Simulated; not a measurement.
# K2ZrSi3O9 (Wadeite): checks on the settings of a gradient run, part 3 of 4

More tests of how the quadrupolar parameters of K2ZrSi3O9 (Wadeite) respond to changes of cell, atoms or settings. The cell is a structure deposited in the COD. Its positions were relaxed in an earlier run. Planned: a check of ecutwfc with hubbard; a check of lower_state_search with ecutwfc; a check of algorithm with beta with ndim with hubbard with dispersion; a check of chi_scale.

DFT, PBE, plane-wave PAW, default files, scalar-relativistic, as far as a step names no other. Earlier steps stand in the parts before.

## (4) Trying other settings (scf.mixing.algorithm = anderson, scf.mixing.beta = 0.3, scf.mixing.ndim = 16, hamiltonian.hubbard changed, hamiltonian.dispersion = d4)

input.yaml

```yaml
crystal:
  lattice:
    - [6.936, 0.0, 0.0]
    - [-3.468, 6.0067522006, 0.0]
    - [0.0, 0.0, 10.1822]
  atoms:
    - { symbol: K, position: [0.3333333333, 0.6666666667, 0.05470462] }
    - { symbol: K, position: [0.6666666667, 0.3333333333, 0.55470462] }
    - { symbol: K, position: [0.6666666667, 0.3333333333, 0.94529538] }
    - { symbol: K, position: [0.3333333333, 0.6666666667, 0.44529538] }
    - { symbol: Zr, position: [0.0, 0.0, 0.0] }
    - { symbol: Zr, position: [0.0, 0.0, 0.5] }
    - { symbol: Si, position: [0.3859122543, 0.2640874884, 0.25] }
    - { symbol: Si, position: [0.1218247659, 0.3859122543, 0.75] }
    - { symbol: Si, position: [0.7359125116, 0.1218247659, 0.25] }
    - { symbol: Si, position: [0.6140877457, 0.7359125116, 0.75] }
    - { symbol: Si, position: [0.8781752341, 0.6140877457, 0.25] }
    - { symbol: Si, position: [0.2640874884, 0.8781752341, 0.75] }
    - { symbol: O, position: [0.4807754854, 0.0874576799, 0.25] }
    - { symbol: O, position: [0.3933178054, 0.4807754854, 0.75] }
    - { symbol: O, position: [0.9125423201, 0.3933178054, 0.25] }
    - { symbol: O, position: [0.5192245146, 0.9125423201, 0.75] }
    - { symbol: O, position: [0.6066821946, 0.5192245146, 0.25] }
    - { symbol: O, position: [0.0874576799, 0.6066821946, 0.75] }
    - { symbol: O, position: [0.2544773118, 0.2430137173, 0.1154989882] }
    - { symbol: O, position: [0.0114635946, 0.2544773118, 0.6154989882] }
    - { symbol: O, position: [0.7569862827, 0.0114635946, 0.1154989882] }
    - { symbol: O, position: [0.7455226882, 0.7569862827, 0.6154989882] }
    - { symbol: O, position: [0.9885364054, 0.7455226882, 0.1154989882] }
    - { symbol: O, position: [0.2430137173, 0.9885364054, 0.6154989882] }
    - { symbol: O, position: [0.7455226882, 0.7569862827, 0.8845010118] }
    - { symbol: O, position: [0.9885364054, 0.7455226882, 0.3845010118] }
    - { symbol: O, position: [0.2430137173, 0.9885364054, 0.8845010118] }
    - { symbol: O, position: [0.2544773118, 0.2430137173, 0.3845010118] }
    - { symbol: O, position: [0.0114635946, 0.2544773118, 0.8845010118] }
    - { symbol: O, position: [0.7569862827, 0.0114635946, 0.3845010118] }
kpoints:
  mp_grid: { grid: [4, 4, 2] }
scf:
  occupations: { method: fermi_dirac, width: 0.02 }
  mixing: { algorithm: anderson, beta: 0.3, ndim: 16 }
hamiltonian:
  xc: pbe
  pseudopotentials: { kind: paw }
  hubbard: { sites: [{ species: Zr, l: d, u_eff: 5.0 }], double_counting: amf }
  dispersion: d4
output:
  forces: true
  stress: true
  populations: true
  efg:
    quadrupole_moments_barn: { K: 0.0603, Zr: -0.176, O: -0.02558 }
    contact_densities: true
```

Started as:

```
> dft run input.yaml --threads 1 --pin off --max-ram 3072MiB --backend cpu --events-out ev --progress --plain --runs-dir out
```

The program printed:

```text
Warning: RAYON_NUM_THREADS=1 ignored (pool sized by the plan → 1); use --threads N
K: projections on atomic orbitals take those of the free atom [Ne] 3s2 3p6 4s1, of charge +0.00 (hamiltonian.pseudopotentials.projection_atoms); the dataset's partial waves leave at most 2.3e-7 of an orbital's norm unspanned inside its sphere
Zr: projections on atomic orbitals take those of the free atom [Ar 3d10] 4s2 4p6 4d2 5s2, of charge +0.00 (hamiltonian.pseudopotentials.projection_atoms); the dataset's partial waves leave at most 4.4e-6 of an orbital's norm unspanned inside its sphere
Si: projections on atomic orbitals take those of the free atom [Ne] 3s2 3p2, of charge +0.00 (hamiltonian.pseudopotentials.projection_atoms); the dataset's partial waves leave at most 6.1e-8 of an orbital's norm unspanned inside its sphere
O: projections on atomic orbitals take those of the free atom [He] 2s2 2p4, of charge +0.00 (hamiltonian.pseudopotentials.projection_atoms); the dataset's partial waves leave at most 1.9e-8 of an orbital's norm unspanned inside its sphere
Zr: output.efg is read without spin–orbit coupling, which moves field gradients at and beside such atoms by some per cent and up to a factor of two; PAW files take it under magnetization.noncollinear and magnetization.spin_orbit
Engine: dft, aarch64-unknown-linux-gnu
Pseudopotentials: kind: paw
Pseudopotential: K, paw, valence charge 9, recommended cutoff 420 eV (normal), K.paw
Pseudopotential: Zr, paw, valence charge 12, recommended cutoff 420 eV (normal), Zr.paw
Pseudopotential: Si, paw, valence charge 4, recommended cutoff 420 eV (normal), Si.paw
Pseudopotential: O, paw, valence charge 6, recommended cutoff 420 eV (normal), O.paw
Functional definition: PBE
  parameter kappa = 0.804
  parameter beta = 0.06672455060314922
  exchange = pbe_x(kappa = kappa, mu = beta*pi^2/3)
  correlation = pbe_c(beta = beta)
Crystal: 30 atoms, lattice volume = 424.219 Å³
Basis set: ecut = 420 eV, 8285 PW (Γ), exchange–correlation on 96×96×144 points (8 copies of the dense FFT grid, shifted against one another)
Bands: 126, of which v1, the nominal top of the filled ones, is band 96 counted from 1 (95 counted from 0)
Symmetry: 12 space group operations
Space group: P63/m (ITA 176), of the structure as read, at distance tolerance 7.5e-5 Å
k-points: 8 of 32
Non-local potential: K, projectors of the file, l = 0: 3, l = 1: 2, l = 2: 2
Non-local potential: Zr, projectors of the file, l = 0: 3, l = 1: 2, l = 2: 2, l = 3: 2
Non-local potential: Si, projectors of the file, l = 0: 2, l = 1: 2, l = 2: 2
Non-local potential: O, projectors of the file, l = 0: 2, l = 1: 2, l = 2: 1
PAW form: soft (Blöchl's): semilocal exchange-correlation on the pseudo side does not see the compensation charge
PAW one-centre angular grid: K, 110 points (default); XC on 64 Gauss nodes
PAW one-centre angular grid: Zr, 590 points (default); XC on 64 Gauss nodes
PAW one-centre angular grid: Si, 110 points (default); XC on 64 Gauss nodes
PAW one-centre angular grid: O, 110 points (default); XC on 64 Gauss nodes
Initial density: superposition of atomic densities (chi_scale 0.1, normalization cell, long waves of neutral atoms under a Hubbard term (reshape's long-wave potential 0.06 eV rms, cloud 2.69 Å wide))
Initial wavefunctions: pseudopotential atomic-orbital guess
Functional: x = pbe(κ = 0.804, μ = 0.2195149727645171), c = pbe(β = 0.06672455060314922)
SCF iter   1: F=—  HF=-28601.675884 eV  |F-HF|=—  |Δ(HF+E_count)|=         —  Δρ=7.60e-2  dr2=3.14e1  ethr=3.10e-3  ⟨swp⟩=6.8  Hψ=4573  notcnv=0  defer=88
preconditioner: auto → Resta (q_TF=auto, 2.391 Å⁻¹)  ε∞=3.5  [insulator: Δε(μ)=4.634 eV  Ē_g=14.697 eV  σ=0.020 eV  W_gap=1.00  n_scr=96 (ndim 16)  ℏωp=23.4 eV  f_vac=0.000  D(μ)=0.00/eV (n_scr^D=0)  ε∞_Penn≈3.5]
SCF iter   2: F=—  HF=-28595.416351 eV  |F-HF|=—  |Δ(HF+E_count)|=    6.26e0  Δρ=4.57e-2  dr2=1.21e1  ethr=3.10e-3  ⟨swp⟩=2.2  Hψ=1797  notcnv=0  defer=186  κ⁻¹=1.0e0(r=1)
SCF iter   3: F=—  HF=-28592.376785 eV  |F-HF|=—  |Δ(HF+E_count)|=    3.04e0  Δρ=2.34e-2  dr2=1.93e0  ethr=3.10e-3  ⟨swp⟩=3.0  Hψ=1680  notcnv=0  defer=186  κ⁻¹=5.7e-3(r=2)
SCF iter   4: F=—  HF=-28592.104293 eV  |F-HF|=—  |Δ(HF+E_count)|=   2.72e-1  Δρ=8.82e-3  dr2=3.25e-1  ethr=1.00e-3  ⟨swp⟩=3.2  Hψ=1863  notcnv=0  defer=182  κ⁻¹=1.9e-4(r=3)
SCF iter   5: F=—  HF=-28592.125738 eV  |F-HF|=—  |Δ(HF+E_count)|=   2.14e-2  Δρ=3.51e-3  dr2=3.97e-2  ethr=1.69e-4  ⟨swp⟩=3.0  Hψ=1451  notcnv=0  defer=182  κ⁻¹=1.2e-5(r=4)
SCF iter   6: F=—  HF=-28592.134977 eV  |F-HF|=—  |Δ(HF+E_count)|=   9.24e-3  Δρ=1.33e-3  dr2=8.95e-3  ethr=2.07e-5  ⟨swp⟩=3.0  Hψ=1688  notcnv=0  defer=182  κ⁻¹=7.3e-6(r=5)
SCF iter   7: F=—  HF=-28592.137721 eV  |F-HF|=—  |Δ(HF+E_count)|=   2.74e-3  Δρ=6.25e-4  dr2=1.38e-3  ethr=4.66e-6  ⟨swp⟩=2.0  Hψ=1278  notcnv=0  defer=182  κ⁻¹=2.2e-6(r=6)
SCF iter   8: F=—  HF=-28592.138764 eV  |F-HF|=—  |Δ(HF+E_count)|=   1.04e-3  Δρ=2.04e-4  dr2=1.36e-4  ethr=7.17e-7  ⟨swp⟩=2.0  Hψ=1583  notcnv=0  defer=182  κ⁻¹=3.7e-8(r=7)
SCF iter   9: F=—  HF=-28592.138859 eV  |F-HF|=—  |Δ(HF+E_count)|=   9.44e-5  Δρ=9.34e-5  dr2=4.67e-5  ethr=7.09e-8  ⟨swp⟩=2.0  Hψ=1417  notcnv=0  defer=182  κ⁻¹=1.8e-8(r=8)
SCF iter  10: F=—  HF=-28592.139155 eV  |F-HF|=—  |Δ(HF+E_count)|=   2.96e-4  Δρ=3.72e-5  dr2=9.12e-6  ethr=2.43e-8  ⟨swp⟩=2.0  Hψ=1776  notcnv=0  defer=182  κ⁻¹=2.1e-9(r=9)
SCF iter  11: F=—  HF=-28592.139156 eV  |F-HF|=—  |Δ(HF+E_count)|=   9.44e-7  Δρ=7.20e-6  dr2=1.76e-7  ethr=4.75e-9  ⟨swp⟩=2.0  Hψ=1533  notcnv=0  defer=182  κ⁻¹=1.3e-10(r=10)
SCF iter  12: F=-28592.139156 eV  HF=-28592.139156 eV  |F-HF|=4.08e-8  |Δ(HF+E_count)|=   9.30e-8  Δρ=5.52e-6  dr2=8.53e-8  ethr=5.21e-11  ⟨swp⟩=15.0  Hψ=5826  notcnv=0
SCF 1 converged in 12 iterations: F = -28592.139156 eV  dr2 = 8.53e-8
SCF converged after 12 iterations
Stability not checked: this state was not tested for a lower state beside it, because the mixer in use, unlike msr1, does not test its closes by its own steps (another_mixer; see scf.mixing.algorithm and scf.lower_state_search)
Free energy (F): -28592.139156 eV
Harris-Foulkes:  -28592.139156 eV  (|F-HF|=4.08e-8)
Internal energy: -28592.139156 eV  (E = F + TS)
E sigma→0 (E₀):  -28592.139156 eV
Fermi energy:    6.961477 eV
--- Per-component energies (eV) ---
[... 17 lines left out ...]
DFT+U double counting: amf (around mean field; hamiltonian.hubbard.double_counting)
--- Forces (eV/Å), atoms counted from 1 ---
  atom   1  K      0.00000000     0.00000000     0.01437087
  atom   2  K      0.00000000    -0.00000000     0.01437087
  atom   3  K     -0.00000000    -0.00000000    -0.01437087
  atom   4  K      0.00000000     0.00000000    -0.01437087
  atom   5  Zr     0.00000000     0.00000000     0.00000000
  atom   6  Zr    -0.00000000     0.00000000    -0.00000000
  atom   7  Si    -0.03771330    -0.02774228     0.00000000
  atom   8  Si     0.00516887    -0.04653181     0.00000000
  atom   9  Si     0.04288216    -0.01878953     0.00000000
  atom  10  Si     0.03771330     0.02774228     0.00000000
  atom  11  Si    -0.00516887     0.04653181     0.00000000
  atom  12  Si    -0.04288216     0.01878953     0.00000000
  atom  13  O      0.00290516    -0.00121940     0.00000000
  atom  14  O      0.00250861     0.00190624     0.00000000
  atom  15  O     -0.00039655     0.00312564     0.00000000
  atom  16  O     -0.00290516     0.00121940     0.00000000
  atom  17  O     -0.00250861    -0.00190624     0.00000000
  atom  18  O      0.00039655    -0.00312564     0.00000000
  atom  19  O     -0.00196082    -0.00586518     0.00230164
  atom  20  O      0.00409899    -0.00463071     0.00230164
  atom  21  O      0.00605981     0.00123447     0.00230164
  atom  22  O      0.00196082     0.00586518     0.00230164
  atom  23  O     -0.00409899     0.00463071     0.00230164
  atom  24  O     -0.00605981    -0.00123447     0.00230164
  atom  25  O      0.00196082     0.00586518    -0.00230164
  atom  26  O     -0.00409899     0.00463071    -0.00230164
  atom  27  O     -0.00605981    -0.00123447    -0.00230164
  atom  28  O     -0.00196082    -0.00586518    -0.00230164
  atom  29  O      0.00409899    -0.00463071    -0.00230164
  atom  30  O      0.00605981     0.00123447    -0.00230164
  max |Σ_I F_I| component: 1.56e-17 eV/Å
--- Stress (GPa, compression-positive) ---
        0.573338       0.000000       0.000000
       -0.000000       0.573338       0.000000
        0.000000       0.000000       1.635204
  P = ⅓ Tr σ = 0.9273 GPa (9.273 kbar)
--- PAW observables at the nuclei: V_zz in 10²¹ V/m², potentials from the cell's mean, atoms counted from 1 ---
  atom   1  K  V_zz =    +2.817482   η = 0.0000   by run symmetry: allowed   C_q = +4.1080 MHz
            electrostatic potential = -2065.878355 V   contact ρ = 34766.565399 e/Å³
  atom   2  K  V_zz =    +2.817482   η = 0.0000   by run symmetry: allowed   C_q = +4.1080 MHz
            electrostatic potential = -2065.878355 V   contact ρ = 34766.565399 e/Å³
  atom   3  K  V_zz =    +2.817482   η = 0.0000   by run symmetry: allowed   C_q = +4.1080 MHz
            electrostatic potential = -2065.878355 V   contact ρ = 34766.565399 e/Å³
  atom   4  K  V_zz =    +2.817482   η = 0.0000   by run symmetry: allowed   C_q = +4.1080 MHz
            electrostatic potential = -2065.878355 V   contact ρ = 34766.565399 e/Å³
  atom   5  Zr V_zz =    -0.257184   η = 0.0000   by run symmetry: allowed   C_q = +1.0945 MHz
            electrostatic potential = -5919.380728 V   contact ρ = 490531.248402 e/Å³
  atom   6  Zr V_zz =    -0.257184   η = 0.0000   by run symmetry: allowed   C_q = +1.0945 MHz
            electrostatic potential = -5919.380728 V   contact ρ = 490531.248402 e/Å³
  atom   7  Si V_zz =    +3.127236   η = 0.9420   by run symmetry: allowed
            electrostatic potential = -1357.040335 V   contact ρ = 12802.470294 e/Å³
  atom   8  Si V_zz =    +3.127236   η = 0.9420   by run symmetry: allowed
            electrostatic potential = -1357.040335 V   contact ρ = 12802.470293 e/Å³
  atom   9  Si V_zz =    +3.127236   η = 0.9420   by run symmetry: allowed
            electrostatic potential = -1357.040335 V   contact ρ = 12802.470291 e/Å³
  atom  10  Si V_zz =    +3.127236   η = 0.9420   by run symmetry: allowed
            electrostatic potential = -1357.040335 V   contact ρ = 12802.470294 e/Å³
  atom  11  Si V_zz =    +3.127236   η = 0.9420   by run symmetry: allowed
            electrostatic potential = -1357.040335 V   contact ρ = 12802.470293 e/Å³
  atom  12  Si V_zz =    +3.127236   η = 0.9420   by run symmetry: allowed
            electrostatic potential = -1357.040335 V   contact ρ = 12802.470291 e/Å³
  atom  13  O  V_zz =    +7.851115   η = 0.4063   by run symmetry: allowed   C_q = -4.8561 MHz
            electrostatic potential = -620.700833 V   contact ρ = 2154.624774 e/Å³
  atom  14  O  V_zz =    +7.851115   η = 0.4063   by run symmetry: allowed   C_q = -4.8561 MHz
            electrostatic potential = -620.700833 V   contact ρ = 2154.624774 e/Å³
  atom  15  O  V_zz =    +7.851115   η = 0.4063   by run symmetry: allowed   C_q = -4.8561 MHz
            electrostatic potential = -620.700833 V   contact ρ = 2154.624773 e/Å³
  atom  16  O  V_zz =    +7.851115   η = 0.4063   by run symmetry: allowed   C_q = -4.8561 MHz
            electrostatic potential = -620.700833 V   contact ρ = 2154.624774 e/Å³
  atom  17  O  V_zz =    +7.851115   η = 0.4063   by run symmetry: allowed   C_q = -4.8561 MHz
            electrostatic potential = -620.700833 V   contact ρ = 2154.624774 e/Å³
  atom  18  O  V_zz =    +7.851115   η = 0.4063   by run symmetry: allowed   C_q = -4.8561 MHz
            electrostatic potential = -620.700833 V   contact ρ = 2154.624773 e/Å³
  atom  19  O  V_zz =    +5.135334   η = 0.1550   by run symmetry: allowed   C_q = -3.1763 MHz
            electrostatic potential = -621.555412 V   contact ρ = 2155.582360 e/Å³
  atom  20  O  V_zz =    +5.135334   η = 0.1550   by run symmetry: allowed   C_q = -3.1763 MHz
            electrostatic potential = -621.555412 V   contact ρ = 2155.582360 e/Å³
  atom  21  O  V_zz =    +5.135334   η = 0.1550   by run symmetry: allowed   C_q = -3.1763 MHz
            electrostatic potential = -621.555412 V   contact ρ = 2155.582360 e/Å³
  atom  22  O  V_zz =    +5.135334   η = 0.1550   by run symmetry: allowed   C_q = -3.1763 MHz
            electrostatic potential = -621.555412 V   contact ρ = 2155.582360 e/Å³
  atom  23  O  V_zz =    +5.135334   η = 0.1550   by run symmetry: allowed   C_q = -3.1763 MHz
            electrostatic potential = -621.555412 V   contact ρ = 2155.582360 e/Å³
  atom  24  O  V_zz =    +5.135334   η = 0.1550   by run symmetry: allowed   C_q = -3.1763 MHz
            electrostatic potential = -621.555412 V   contact ρ = 2155.582360 e/Å³
  atom  25  O  V_zz =    +5.135334   η = 0.1550   by run symmetry: allowed   C_q = -3.1763 MHz
            electrostatic potential = -621.555412 V   contact ρ = 2155.582360 e/Å³
  atom  26  O  V_zz =    +5.135334   η = 0.1550   by run symmetry: allowed   C_q = -3.1763 MHz
            electrostatic potential = -621.555412 V   contact ρ = 2155.582360 e/Å³
  atom  27  O  V_zz =    +5.135334   η = 0.1550   by run symmetry: allowed   C_q = -3.1763 MHz
            electrostatic potential = -621.555412 V   contact ρ = 2155.582360 e/Å³
  atom  28  O  V_zz =    +5.135334   η = 0.1550   by run symmetry: allowed   C_q = -3.1763 MHz
            electrostatic potential = -621.555412 V   contact ρ = 2155.582360 e/Å³
  atom  29  O  V_zz =    +5.135334   η = 0.1550   by run symmetry: allowed   C_q = -3.1763 MHz
            electrostatic potential = -621.555412 V   contact ρ = 2155.582360 e/Å³
  atom  30  O  V_zz =    +5.135334   η = 0.1550   by run symmetry: allowed   C_q = -3.1763 MHz
            electrostatic potential = -621.555412 V   contact ρ = 2155.582360 e/Å³
--- Band table (eV; the first three rows and the last of 8) ---
[... 4 lines left out ...]
Occupation matrices written to <dir>
--- Löwdin populations: 30 sites ---
  site symbol       q [e]
     0      K      8.1383
     1      K      8.1383
     2      K      8.1383
     3      K      8.1383
     4     Zr     10.4271
     5     Zr     10.4271
     6     Si      2.3589
     7     Si      2.3589
     8     Si      2.3589
     9     Si      2.3589
    10     Si      2.3589
    11     Si      2.3589
    12      O      6.8161
    13      O      6.8161
    14      O      6.8161
    15      O      6.8161
    16      O      6.8161
    17      O      6.8161
    18      O      6.8155
    19      O      6.8155
    20      O      6.8155
    21      O      6.8155
    22      O      6.8155
    23      O      6.8155
    24      O      6.8155
    25      O      6.8155
    26      O      6.8155
    27      O      6.8155
    28      O      6.8155
    29      O      6.8155
  spilling = 0.009150 (of n_electrons = 192.000000)
```

Run time: 54 s. Hardware: 1 thread of an Arm CPU, shared host; peak memory 1 GiB.

At the end: gap on the mesh 5.03 eV, largest force 0.047 eV/Å, pressure 0.9 GPa.

Against step 1 (V_zz in 10²¹ V/m²):

| site | atoms | V_zz, PBE relaxed | V_zz, new settings | η, PBE relaxed | η, new settings |
| --- | --- | --- | --- | --- | --- |
| K | 1, 2, 3, … | 2.82 | 2.82 | 0.00 | 0.00 |
| Zr | 5, 6 | -0.24 | -0.26 | 0.00 | 0.00 |
| Si | 7, 8, 9, … | 3.13 | 3.13 | 0.95 | 0.94 |
| O13 | 13, 14, 15, … | 7.84 | 7.85 | 0.41 | 0.41 |
| O19 | 19, 20, 21, … | 4.98 | 5.14 | 0.13 | 0.15 |

The sizes of the gradients above 0.15 moved by 0.1 % in the median, 7 % at the site that moves most (small gradients counted from 0.15; Zr, -0.24 to -0.26). An added dispersion term adds to energy, forces and stress but leaves the density alone.

(Part 3 of 4 ends here.)
